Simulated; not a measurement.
## Molecular dynamics of H₂SeO₄

The input (input.yaml):

```yaml
accuracy: low
crystal:
  lattice:
    - [4.6233, 0.0, 0.0]
    - [0.0, 8.1807, 0.0]
    - [0.0, 0.0, 8.5416]
  atoms:
    - { symbol: H, position: [0.208, 0.272, 0.285] }
    - { symbol: H, position: [0.708, 0.228, 0.715] }
    - { symbol: H, position: [0.292, 0.728, 0.785] }
    - { symbol: H, position: [0.792, 0.772, 0.215] }
    - { symbol: H, position: [0.74, 0.542, 0.511] }
    - { symbol: H, position: [0.24, 0.958, 0.489] }
    - { symbol: H, position: [0.76, 0.458, 0.011] }
    - { symbol: H, position: [0.26, 0.042, 0.989] }
    - { symbol: Se, position: [0.175, 0.542, 0.382] }
    - { symbol: Se, position: [0.675, 0.958, 0.618] }
    - { symbol: Se, position: [0.325, 0.458, 0.882] }
    - { symbol: Se, position: [0.825, 0.042, 0.118] }
    - { symbol: O, position: [0.334, 0.354, 0.335] }
    - { symbol: O, position: [0.834, 0.146, 0.665] }
    - { symbol: O, position: [0.166, 0.646, 0.835] }
    - { symbol: O, position: [0.666, 0.854, 0.165] }
    - { symbol: O, position: [0.932, 0.479, 0.514] }
    - { symbol: O, position: [0.432, 0.021, 0.486] }
    - { symbol: O, position: [0.568, 0.521, 0.014] }
    - { symbol: O, position: [0.068, 0.979, 0.986] }
    - { symbol: O, position: [0.437, 0.648, 0.46] }
    - { symbol: O, position: [0.937, 0.852, 0.54] }
    - { symbol: O, position: [0.063, 0.352, 0.96] }
    - { symbol: O, position: [0.563, 0.148, 0.04] }
    - { symbol: O, position: [0.027, 0.62, 0.236] }
    - { symbol: O, position: [0.527, 0.88, 0.764] }
    - { symbol: O, position: [0.473, 0.38, 0.736] }
    - { symbol: O, position: [0.973, 0.12, 0.264] }
basis:
  ecutwfc: 420.0
kpoints:
  mp_grid: { grid: [2, 2, 2] }
hamiltonian:
  xc: pbe
scf:
  occupations: { method: fermi_dirac, width: 0.05 }
  lower_state_search: "off"
md:
  timestep: 0.75
  n_steps: 330
  ensemble: nvt_nose_hoover
  temperature: 900.0
  initial_velocities: maxwell_boltzmann
  seed: 477773
  nose_hoover: { tau: 50.0, chain_length: 1 }
```

Run as:

```bash
$ dft run input.yaml --threads 2 --pin off --max-ram 5120MiB --backend cpu --events-out ev --progress --plain --runs-dir out
```

It starts from an unrelaxed structure (largest force component 2.63 eV/Å).

Output, in part (step lines):

```
md step     0: t =     0.00 fs  T =   900.0 K  F+E_penalty+E_count = -31061.30412294 eV  E_kin = 3.141018 eV  conserved = -31058.16310497 eV  (9 SCF iters)
md step     1: t =     0.75 fs  T =   886.0 K  F+E_penalty+E_count = -31061.25432380 eV  E_kin = 3.092086 eV  conserved = -31058.16224070 eV  (9 SCF iters)
md step     2: t =     1.50 fs  T =   865.2 K  F+E_penalty+E_count = -31061.18048550 eV  E_kin = 3.019462 eV  conserved = -31058.16105112 eV  (9 SCF iters)
md step     3: t =     2.25 fs  T =   842.7 K  F+E_penalty+E_count = -31061.10122735 eV  E_kin = 2.940918 eV  conserved = -31058.16041412 eV  (9 SCF iters)
md step     4: t =     3.00 fs  T =   821.8 K  F+E_penalty+E_count = -31061.02799181 eV  E_kin = 2.867991 eV  conserved = -31058.16026278 eV  (9 SCF iters)
md step     5: t =     3.75 fs  T =   803.6 K  F+E_penalty+E_count = -31060.96450381 eV  E_kin = 2.804722 eV  conserved = -31058.16030868 eV  (6 SCF iters)
md step     6: t =     4.50 fs  T =   788.1 K  F+E_penalty+E_count = -31060.91021095 eV  E_kin = 2.750497 eV  conserved = -31058.16063291 eV  (5 SCF iters)
md step     7: t =     5.25 fs  T =   773.7 K  F+E_penalty+E_count = -31060.85993628 eV  E_kin = 2.700164 eV  conserved = -31058.16122832 eV  (4 SCF iters)
[... lines left out ...]
md step   330: t =   247.50 fs  T =   977.5 K  F+E_penalty+E_count = -31058.30363013 eV  E_kin = 3.411495 eV  conserved = -31058.15556584 eV  (10 SCF iters)
```

The steps, from the saved trajectory:

```json
{"time (fs)": "0", "T (K)": "900", "potential energy less start (eV)": "0.000", "conserved less start (meV/atom)": "0.00"}
{"time (fs)": "8.25", "T (K)": "722", "potential energy less start (eV)": "0.633", "conserved less start (meV/atom)": "0.19"}
{"time (fs)": "16.5", "T (K)": "715", "potential energy less start (eV)": "0.679", "conserved less start (meV/atom)": "0.04"}
{"time (fs)": "24.75", "T (K)": "566", "potential energy less start (eV)": "1.253", "conserved less start (meV/atom)": "0.22"}
{"time (fs)": "33", "T (K)": "587", "potential energy less start (eV)": "1.267", "conserved less start (meV/atom)": "0.17"}
{"time (fs)": "41.25", "T (K)": "724", "potential energy less start (eV)": "0.913", "conserved less start (meV/atom)": "0.04"}
{"time (fs)": "49.5", "T (K)": "781", "potential energy less start (eV)": "0.916", "conserved less start (meV/atom)": "0.18"}
{"time (fs)": "57.75", "T (K)": "552", "potential energy less start (eV)": "1.896", "conserved less start (meV/atom)": "0.23"}
{"time (fs)": "66", "T (K)": "789", "potential energy less start (eV)": "1.288", "conserved less start (meV/atom)": "-0.06"}
{"time (fs)": "74.25", "T (K)": "619", "potential energy less start (eV)": "2.147", "conserved less start (meV/atom)": "0.16"}
{"time (fs)": "82.5", "T (K)": "636", "potential energy less start (eV)": "2.341", "conserved less start (meV/atom)": "0.19"}
{"time (fs)": "90.75", "T (K)": "728", "potential energy less start (eV)": "2.362", "conserved less start (meV/atom)": "0.30"}
{"time (fs)": "99", "T (K)": "971", "potential energy less start (eV)": "1.924", "conserved less start (meV/atom)": "0.21"}
{"time (fs)": "107.25", "T (K)": "980", "potential energy less start (eV)": "2.395", "conserved less start (meV/atom)": "0.28"}
{"time (fs)": "115.5", "T (K)": "1033", "potential energy less start (eV)": "2.696", "conserved less start (meV/atom)": "0.31"}
{"time (fs)": "123.75", "T (K)": "1186", "potential energy less start (eV)": "2.662", "conserved less start (meV/atom)": "0.47"}
{"time (fs)": "132", "T (K)": "1030", "potential energy less start (eV)": "3.670", "conserved less start (meV/atom)": "0.51"}
{"time (fs)": "140.25", "T (K)": "1088", "potential energy less start (eV)": "3.832", "conserved less start (meV/atom)": "0.66"}
{"time (fs)": "148.5", "T (K)": "1282", "potential energy less start (eV)": "3.531", "conserved less start (meV/atom)": "0.32"}
{"time (fs)": "156.75", "T (K)": "1436", "potential energy less start (eV)": "3.316", "conserved less start (meV/atom)": "0.80"}
{"time (fs)": "165", "T (K)": "1111", "potential energy less start (eV)": "4.612", "conserved less start (meV/atom)": "0.61"}
{"time (fs)": "173.25", "T (K)": "1353", "potential energy less start (eV)": "3.825", "conserved less start (meV/atom)": "0.22"}
{"time (fs)": "181.5", "T (K)": "1117", "potential energy less start (eV)": "4.651", "conserved less start (meV/atom)": "0.88"}
{"time (fs)": "189.75", "T (K)": "1108", "potential energy less start (eV)": "4.586", "conserved less start (meV/atom)": "0.46"}
{"time (fs)": "198", "T (K)": "1038", "potential energy less start (eV)": "4.716", "conserved less start (meV/atom)": "0.61"}
{"time (fs)": "206.25", "T (K)": "1217", "potential energy less start (eV)": "3.919", "conserved less start (meV/atom)": "0.46"}
{"time (fs)": "214.5", "T (K)": "1317", "potential energy less start (eV)": "3.312", "conserved less start (meV/atom)": "0.62"}
{"time (fs)": "222.75", "T (K)": "1166", "potential energy less start (eV)": "3.487", "conserved less start (meV/atom)": "0.17"}
{"time (fs)": "231", "T (K)": "1008", "potential energy less start (eV)": "3.690", "conserved less start (meV/atom)": "0.60"}
{"time (fs)": "239.25", "T (K)": "1015", "potential energy less start (eV)": "3.262", "conserved less start (meV/atom)": "0.45"}
{"time (fs)": "247.5", "T (K)": "978", "potential energy less start (eV)": "3.000", "conserved less start (meV/atom)": "0.27"}
```

All steps were run. The conserved energy stayed within 1.2 meV per atom of its start (net change 0.27 meV per atom), so there is no drift, though single steps change it by up to 20 meV in the whole system, a sign of fast motions only just resolved. The mean temperature of the second half is 29 % above the set value. A run of 0.25 ps of so small a system gives no equilibrium averages. Limits of this set-up: coarse k mesh, low accuracy level.

Mean squared displacements from the first frame to the last, about the centre of mass: H 0.51 Å², Se 0.21 Å², O 0.34 Å².

Last frame:

```xyz
28
Lattice="4.6233 0.0000 0.0000 0.0000 8.1807 0.0000 0.0000 0.0000 8.5416" Properties=species:S:1:pos:R:3
H 2.437 2.509 2.823
H 3.339 1.958 6.382
H 1.861 5.767 6.839
H 3.326 6.442 2.108
H 3.467 4.424 4.026
H 1.584 8.269 4.243
H 3.611 3.575 0.320
H 0.607 0.037 8.380
Se 0.839 4.248 3.086
Se 3.633 8.152 5.396
Se 1.594 3.776 7.708
Se 3.229 0.201 0.891
O 1.397 2.586 2.683
O 4.172 1.466 6.411
O 1.097 5.329 7.167
O 2.593 6.949 1.552
O 4.198 3.800 4.189
O 2.340 0.863 4.254
O 2.661 3.828 0.540
O -0.159 7.580 8.420
O 2.118 5.202 3.338
O 5.067 7.681 4.854
O 0.168 3.113 8.030
O 1.968 0.857 0.029
O -0.005 4.924 1.880
O 2.756 7.038 6.346
O 2.349 3.059 6.374
O 3.921 1.081 2.216
```

Run time: 23 min on 2 threads of Intel(R) Xeon(R) Platinum 8488C (Sapphire Rapids), with other jobs on the host, peak memory 1 GiB.
